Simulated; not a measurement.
# AlB2H4NO: single points with varied inputs

How do the results and run time of AlB2H4NO respond when the settings are drawn wide?

Computed with an electronic-structure code, Gaussian basis. Level: the settings change from run to run.

### 1 The molecule

An earlier PBE0-D4 in a triple-zeta def2 set relaxation fixed the geometry.

SMILES `N[B]1[AlH][B]1O`, 9 atoms, charge 0, spin multiplicity 1.

Atoms are counted from 1 here; the program's logs count them from 0.

Bond lengths: N1–B2 1.374 Å, N1–H6 1.009 Å, N1–H7 1.009 Å, B2–Al3 2.026 Å, B2–B4 1.890 Å, Al3–B4 2.021 Å, Al3–H8 1.596 Å, B4–O5 1.334 Å, O5–H9 0.963 Å. Angles: B2–N1–H6 123.5°, B2–N1–H7 122.9°, H6–N1–H7 113.6°, N1–B2–Al3 166.3°, N1–B2–B4 123.0°, Al3–B2–B4 62.0°, B2–Al3–B4 55.7°, B2–Al3–H8 121.6°, B4–Al3–H8 123.0°, B2–B4–Al3 62.3°, B2–B4–O5 120.7°, Al3–B4–O5 166.8°, B4–O5–H9 113.9°.

### 2 RPA/def2-TZVP

Input file in.yaml:

```yaml
crystal:
  periodic: [false, false, false]
  atoms:
    - {symbol: N, position_ang: [1.035952, 0.533943, -1.351299]}
    - {symbol: B, position_ang: [0.334599, -0.390236, -0.615379]}
    - {symbol: Al, position_ang: [-1.019887, -1.711221, 0.109724]}
    - {symbol: B, position_ang: [-0.529831, 0.029920, 1.012144]}
    - {symbol: O, position_ang: [-0.482779, 1.267166, 1.508135]}
    - {symbol: H, position_ang: [1.639228, 1.230205, -0.940659]}
    - {symbol: H, position_ang: [0.985001, 0.585752, -2.357225]}
    - {symbol: H, position_ang: [-0.577907, -3.137020, 0.674358]}
    - {symbol: H, position_ang: [-1.295976, 1.545192, 1.943101]}
basis:
  gaussian: {orbitals: def2-TZVP}
hamiltonian: {xc: {name: HF}}
correlation: {method: rpa}
```

The run is started by

```
$ dft run in.yaml --threads 2 --pin off --events-out ev --progress --plain --max-ram 4352MiB
```

The program printed:

```text
Functional definition: HF
  name "HF"
  cite "Fock, Z. Phys. 61, 126 (1930) doi:10.1007/BF01340294"
  parent pbe
  exchange = exact_x
  correlation = 0
1231 factors; integrals over basis functions are off by at most 1.5e-3 eV
mean field evaluation 1: about -11504.3516 eV, gradient 4.5e1 eV
mean field evaluation 2: about -11504.5504 eV, gradient 4.5e1 eV
mean field evaluation 4: about -11509.2124 eV, gradient 4.5e0 eV
mean field evaluation 8: about -11509.3679 eV, gradient 8.0e-1 eV
mean field evaluation 16: about -11509.3871 eV, gradient 1.0e-6 eV
mean field -11509.38710703 eV, -422.9621748405 hartree, gradient 1.7e-6 eV, S^2 0.000000; 1 other end points of the search recorded, 0 dependent functions left out; unrestricted orbitals would lower it
9 core orbitals not correlated: weight in the atoms' cores, before any rotation towards them, 1.000 or more for the frozen orbitals, at most 0.000 for the correlated occupied ones
reference -11509.38710703 eV, -422.9621748405 hartree; 12, 12 occupied and 164, 164 virtual orbitals, 1231 factors
Total energy: -11531.96757031 eV, -423.7919915604 hartree
```

It took 3.9 s on 2 threads of Intel Xeon Platinum 8488C, shared host.

### 3 SPW92/6-31G

in.yaml, as its differences from that of step 2:

```diff
@@ -13,4 +13,4 @@
 basis:
-  gaussian: {orbitals: def2-TZVP}
-hamiltonian: {xc: {name: HF}}
-correlation: {method: rpa}
+  gaussian: {orbitals: 6-31G}
+hamiltonian: {xc: {name: SPW92}}
+output: {forces: true}
```

The command is unchanged.

The program printed:

```text
Functional definition: SPW92
  name "SPW92"
  cite "Dirac, Proc. Camb. Phil. Soc. 26, 376 (1930) doi:10.1017/S0305004100016108"
  cite "Slater, Phys. Rev. 81, 385 (1951) doi:10.1103/PhysRev.81.385"
  cite "Perdew & Wang, Phys. Rev. B 45, 13244 (1992) doi:10.1103/PhysRevB.45.13244"
  exchange = slater_x
  correlation = pw_c
725 factors; integrals over basis functions are off by at most 2.2e-4 eV
mean field evaluation 1: about -11466.4598 eV, gradient 7.1e1 eV
mean field evaluation 2: about -11411.8760 eV, gradient 1.6e2 eV
mean field evaluation 4: about -11476.4746 eV, gradient 1.5e1 eV
mean field evaluation 8: about -11477.4073 eV, gradient 1.8e-1 eV
mean field evaluation 16: about -11477.3942 eV, gradient 5.3e-5 eV
mean field -11477.39423902 eV, -421.7864586268 hartree, gradient 5.4e-5 eV, S^2 0.000000; 0 other end points of the search recorded, 0 dependent functions left out
the calculation of the forces begins
reference -11477.39427699 eV, -421.7864600219 hartree; 21, 21 occupied and 36, 36 virtual orbitals, 725 factors
Total energy: -11477.39427699 eV, -421.7864600219 hartree
Atom 0 at     1.035952     0.533943    -1.351299 Å, force    -0.164867    -0.194847     0.150244 eV/Å
Atom 1 at     0.334599    -0.390236    -0.615379 Å, force    -0.241307    -0.088770     0.516036 eV/Å
Atom 2 at    -1.019887    -1.711221     0.109724 Å, force    -0.325641     0.225870    -0.172782 eV/Å
Atom 3 at    -0.529831     0.029920     1.012144 Å, force     0.542808    -0.965267    -0.794479 eV/Å
Atom 4 at    -0.482779     1.267166     1.508135 Å, force     0.638805     0.178036    -0.187121 eV/Å
Atom 5 at     1.639228     1.230205    -0.940659 Å, force     0.442882     0.442858     0.382288 eV/Å
Atom 6 at     0.985001     0.585752    -2.357225 Å, force    -0.117242    -0.017841    -0.713487 eV/Å
Atom 7 at    -0.577907    -3.137020     0.674358 Å, force     0.164067    -0.318654     0.160600 eV/Å
Atom 8 at    -1.295976     1.545192     1.943101 Å, force    -0.939505     0.738614     0.658701 eV/Å
Dipole moment:     0.100167     0.727316    -0.191458 e Å
```

Run time: 0.8 s. Hardware: 2 threads of Intel Xeon Platinum 8488C, shared host.

Largest force 1.365 eV/Å, dipole 3.64 D.

### 4 SVWN5/def2-TZVPD

This run has unrestricted orbitals.

in.yaml, as its differences from that of step 3:

```diff
@@ -13,4 +13,4 @@
 basis:
-  gaussian: {orbitals: 6-31G}
-hamiltonian: {xc: {name: SPW92}}
-output: {forces: true}
+  gaussian: {orbitals: def2-TZVPD}
+magnetization: {spin_polarized: true, initial_magnetization: 0}
+hamiltonian: {xc: {name: SVWN5}}
```

Same command.

The program printed:

```text
Functional definition: SVWN5
  name "SVWN5"
  cite "Dirac, Proc. Camb. Phil. Soc. 26, 376 (1930) doi:10.1017/S0305004100016108"
  cite "Slater, Phys. Rev. 81, 385 (1951) doi:10.1103/PhysRev.81.385"
  cite "Vosko, Wilk & Nusair, Can. J. Phys. 58, 1200 (1980) doi:10.1139/p80-159"
  exchange = slater_x
  correlation = vwn5_c
1161 factors; their error is unknown
mean field evaluation 1: about -11465.1561 eV, gradient 6.4e1 eV
mean field evaluation 2: about -11358.3313 eV, gradient 1.5e2 eV
mean field evaluation 4: about -11477.8525 eV, gradient 2.4e1 eV
mean field evaluation 8: about -11482.6482 eV, gradient 7.4e-1 eV
mean field evaluation 16: about -11482.6403 eV, gradient 2.2e-3 eV
mean field -11482.64031756 eV, -421.9792484573 hartree, gradient 1.9e-5 eV, S^2 0.000000; 1 other end points of the search recorded, 0 dependent functions left out
reference -11482.64037433 eV, -421.9792505434 hartree; 21, 21 occupied and 209, 209 virtual orbitals, 1161 factors
Total energy: -11482.64037433 eV, -421.9792505434 hartree
```

It took 3 s on 2 threads of Intel Xeon Platinum 8488C, shared host.

⟨S²⟩ 0.000.

### 5 B97/def2-mTZVPP

This run has unrestricted orbitals.

in.yaml, as its differences from that of step 4:

```diff
@@ -13,4 +13,4 @@
 basis:
-  gaussian: {orbitals: def2-TZVPD}
+  gaussian: {orbitals: def2-mTZVPP}
 magnetization: {spin_polarized: true, initial_magnetization: 0}
-hamiltonian: {xc: {name: SVWN5}}
+hamiltonian: {xc: {name: B97}}
```

The command is unchanged.

The program printed:

```text
Functional definition: B97
  name "B97"
  cite "Becke, J. Chem. Phys. 107, 8554 (1997) doi:10.1063/1.475007"
  parameter cx = 0.1943
  parameter cx0 = 0.8094
  parameter cx1 = 0.5073
  parameter cx2 = 0.7481
  parameter css0 = 0.1737
  parameter css1 = 2.3487
  parameter css2 = -2.4868
  parameter cos0 = 0.9454
  parameter cos1 = 0.7471
  parameter cos2 = -4.5961
  exchange = spin_sum(e_x_unif_s*poly(b97_u_x, cx0, cx1, cx2)) + cx*exact_x
  correlation = spin_sum(e_c_pw_same_spin*poly(b97_u_same, css0, css1, css2))
      + integral(e_c_pw_opposite_spin*poly(b97_u_opposite, cos0, cos1, cos2))
1133 factors; their error is unknown
mean field evaluation 1: about -11539.3333 eV, gradient 5.1e1 eV
mean field evaluation 2: about -11509.1208 eV, gradient 8.9e1 eV
mean field evaluation 4: about -11549.9771 eV, gradient 7.0e0 eV
mean field evaluation 8: about -11550.3502 eV, gradient 1.2e-1 eV
mean field evaluation 16: about -11550.3503 eV, gradient 3.4e-5 eV
mean field -11550.35027728 eV, -424.4675435816 hartree, gradient 3.4e-5 eV, S^2 0.000000; 2 other end points of the search recorded, 0 dependent functions left out
reference -11550.35030475 eV, -424.4675445908 hartree; 21, 21 occupied and 107, 107 virtual orbitals, 1133 factors
Total energy: -11550.35030475 eV, -424.4675445908 hartree
```

Wall time 6.5 s (2 threads of Intel Xeon Platinum 8488C, shared host); peak memory 0.47 GiB.

⟨S²⟩ 0.000.

### 6 wB97X-V/def2-TZVPP

in.yaml, as its differences from that of step 5:

```diff
@@ -13,4 +13,4 @@
 basis:
-  gaussian: {orbitals: def2-mTZVPP}
-magnetization: {spin_polarized: true, initial_magnetization: 0}
-hamiltonian: {xc: {name: B97}}
+  gaussian: {orbitals: def2-TZVPP}
+hamiltonian: {xc: {name: wB97X-V}}
+output: {forces: true}
```

Launched as before.

The program printed:

```text
Functional definition: wB97X-V
  name "wB97X-V"
  cite "Mardirossian & Head-Gordon, Phys. Chem. Chem. Phys. 16, 9904 (2014) doi:10.1039/C3CP54374A"
  cite "Becke, J. Chem. Phys. 107, 8554 (1997) doi:10.1063/1.475007"
  cite "Vydrov & Van Voorhis, J. Chem. Phys. 133, 244103 (2010) doi:10.1063/1.3521275"
  parameter omega = 0.3/bohr
  parameter cx = 0.167
  parameter cx1 = 0.603
  parameter cx2 = 1.194
  parameter css0 = 0.556
  parameter css1 = -0.257
  parameter cos0 = 1.219
  parameter cos1 = -1.850
  parameter b = 6.0
  parameter c = 0.01
  exchange = spin_sum(e_x_unif_sr(omega)*poly(b97_u_x, 1 - cx, cx1, cx2)) + cx*exact_x_sr(omega) + exact_x_lr(omega)
  correlation = spin_sum(e_c_pw_same_spin*poly(b97_u_same, css0, css1))
      + integral(e_c_pw_opposite_spin*poly(b97_u_opposite, cos0, cos1)) + vv10(b, c)
1168 factors; their error is unknown
296 factors; integrals over basis functions are off by at most 1.1e-5 eV
mean field evaluation 1: about -11543.1036 eV, gradient 6.1e1 eV
mean field evaluation 2: about -11542.8282 eV, gradient 6.4e1 eV
mean field evaluation 4: about -11550.1642 eV, gradient 3.1e0 eV
mean field evaluation 8: about -11550.2029 eV, gradient 2.1e-1 eV
mean field evaluation 16: about -11550.2119 eV, gradient 1.3e-3 eV
mean field -11550.21189290 eV, -424.4624580493 hartree, gradient 8.4e-5 eV, S^2 0.000000; 0 other end points of the search recorded, 0 dependent functions left out
the calculation of the forces begins
reference -11550.21189073 eV, -424.4624579693 hartree; 21, 21 occupied and 201, 201 virtual orbitals, 1168 factors
Total energy: -11550.21189073 eV, -424.4624579693 hartree
Atom 0 at     1.035952     0.533943    -1.351299 Å, force     0.148431     0.158173    -0.157680 eV/Å
Atom 1 at     0.334599    -0.390236    -0.615379 Å, force    -0.199243    -0.147411     0.081934 eV/Å
Atom 2 at    -1.019887    -1.711221     0.109724 Å, force     0.165056    -0.038400     0.075035 eV/Å
Atom 3 at    -0.529831     0.029920     1.012144 Å, force    -0.038685    -0.283058    -0.126494 eV/Å
Atom 4 at    -0.482779     1.267166     1.508135 Å, force    -0.051575     0.314919     0.152535 eV/Å
Atom 5 at     1.639228     1.230205    -0.940659 Å, force    -0.030573     0.018402     0.016919 eV/Å
Atom 6 at     0.985001     0.585752    -2.357225 Å, force     0.029936    -0.035328     0.006460 eV/Å
Atom 7 at    -0.577907    -3.137020     0.674358 Å, force    -0.087330     0.042139    -0.043596 eV/Å
Atom 8 at    -1.295976     1.545192     1.943101 Å, force     0.063983    -0.029435    -0.005112 eV/Å
Dipole moment:    -0.015396     0.564159    -0.184713 e Å
```

Wall time 9.5 s (2 threads of Intel Xeon Platinum 8488C, shared host); peak memory 0.66 GiB.

Largest force 0.354 eV/Å, dipole 2.85 D.

[end of part 1 of 2]
